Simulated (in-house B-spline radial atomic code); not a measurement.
# U⁵⁹⁺: excited configurations

Aim: the energies of several excited configurations of U⁵⁹⁺ above a reference configuration, each from its own self-consistent run.

The numbers are computed with in-house B-spline radial atomic code version 1 (Dirac-Hartree-Fock, average of configuration, Fermi nucleus, basis-set limit), except any that are marked as measured or tabulated.

**1. Starting point**

```
element       : uranium (Z = 92)
charge        : +59
electrons     : 33
configuration : [Ar] 3d10 4s2 4p3
Hamiltonian   : Dirac-Coulomb
nucleus       : Fermi, rms radius 5.857 fm
```

The outer shells:

[Ar] 3d10 4s2 4p3
```
[Ar] core
3d [↑↓][↑↓][↑↓][↑↓][↑↓]
4s [↑↓]
4p [↑ ][↑ ][↑ ]
```

The boxes draw the filling by Hund's rule, which heavy ions in jj coupling don't follow; these runs average over all states of the configuration.

Settings, as recorded:

```ini
Z = 92
electrons = 33.0
configuration = [Ar] 3d10 4s2 4p3
hamiltonian = dirac
method = hf
spin_polarised = False
nucleus = fermi
rms_radius = 5.8571
mass_number = 238
atomic_mass = 238.050786936
speed_of_light = 137.035999084
```

The reference is known from an earlier run: -25187.853995 hartree in all. Up to eight levels, counted from the top:

```csv
orbital,occupation,energy (eV),<r> (bohr)
3s1/2,2,-8911.53,0.1446
3p1/2,2,-8557.85,0.1358
3p3/2,4,-7626.62,0.1527
3d3/2,4,-7088.97,0.1315
3d5/2,6,-6899.19,0.1366
4s1/2,2,-4301.23,0.2885
4p1/2,1,-4148.65,0.2832
4p3/2,2,-3833.70,0.3072
```

**2. [Ne] 3s2 3p5 3d10 4s2 4p3 5f1**

Settings, as recorded:

```ini
Z = 92
electrons = 33.0
configuration = [Ne] 3s2 3p5 3d10 4s2 4p3 5f1
hamiltonian = dirac
method = hf
spin_polarised = False
nucleus = fermi
rms_radius = 5.8571
mass_number = 238
atomic_mass = 238.050786936
speed_of_light = 137.035999084
```

**3. [Ar] 3d10 4s2 4p2 8s1**

Settings: those of step 2 with these lines changed.

```diff
@@ -2,3 +2,3 @@
 electrons = 33.0
-configuration = [Ne] 3s2 3p5 3d10 4s2 4p3 5f1
+configuration = [Ar] 3d10 4s2 4p2 8s1
 hamiltonian = dirac
```

**4. Configuration [Ar] 3d10 4s2 4p2 8p1**

Settings: those of step 3 with these lines changed.

```diff
@@ -2,3 +2,3 @@
 electrons = 33.0
-configuration = [Ar] 3d10 4s2 4p2 8s1
+configuration = [Ar] 3d10 4s2 4p2 8p1
 hamiltonian = dirac
```

**5. [Ne] 3s2 3p5 3d10 4s2 4p4**

Settings: those of step 4 with these lines changed.

```diff
@@ -2,3 +2,3 @@
 electrons = 33.0
-configuration = [Ar] 3d10 4s2 4p2 8p1
+configuration = [Ne] 3s2 3p5 3d10 4s2 4p4
 hamiltonian = dirac
```

**6. [Ar] 3d9 4s2 4p3 8d1**

Settings: those of step 5 with these lines changed.

```diff
@@ -2,3 +2,3 @@
 electrons = 33.0
-configuration = [Ne] 3s2 3p5 3d10 4s2 4p4
+configuration = [Ar] 3d9 4s2 4p3 8d1
 hamiltonian = dirac
```

Before running: How far above the reference does each configuration lie (order and size, in eV)?

As calculated:

| net move | configuration | energy above the reference (eV) | with Breit, QED, recoil (eV) | largest <r> (bohr) |
| --- | --- | --- | --- | --- |
| 4p → 8s | [Ar] 3d10 4s2 4p2 8s1 | 3042.34 | 3037.65 | 1.37 |
| 4p → 8p | [Ar] 3d10 4s2 4p2 8p1 | 3079.48 | 3074.59 | 1.43 |
| 3p → 4p | [Ne] 3s2 3p5 3d10 4s2 4p4 | 3975.02 | 3964.00 | 0.306 |
| 3p → 5f | [Ne] 3s2 3p5 3d10 4s2 4p3 5f1 | 5856.72 | 5840.58 | 0.490 |
| 3d → 8d | [Ar] 3d9 4s2 4p3 8d1 | 6147.66 | 6140.00 | 1.45 |

Quantum defects of the promoted electron, δ = n − ζ/√(−2ε) with ζ = 60 and ε its orbital energy in hartree:

| promotion | δ |
| --- | --- |
| 4p → 8s | 0.606 |
| 4p → 8p | 0.447 |
| 3p → 5f | 0.142 |
| 3d → 8d | 0.279 |

At the bottom stands 4p → 8s (3042.34 eV), at the top 3d → 8d (6147.66 eV). 3 of them lie more than 2 % above the ionisation threshold that Koopmans' theorem gives (3833.70 eV), where such states can decay by emitting an electron. Of those tabulated, the defect is largest for 8s (0.61) and least for 5f (0.14). Two partly filled shells share a symmetry and can mix in the average, which may lower the energy, for: 4p → 8p; 3p → 4p; 3p → 5f; 3d → 8d. These are averages over configurations, without correlation, not spectroscopic levels.

Timing: 6 timed runs behind this took 0.44 to 1.1 s of wall time each (median 0.64 s), on one thread (processor not recorded).
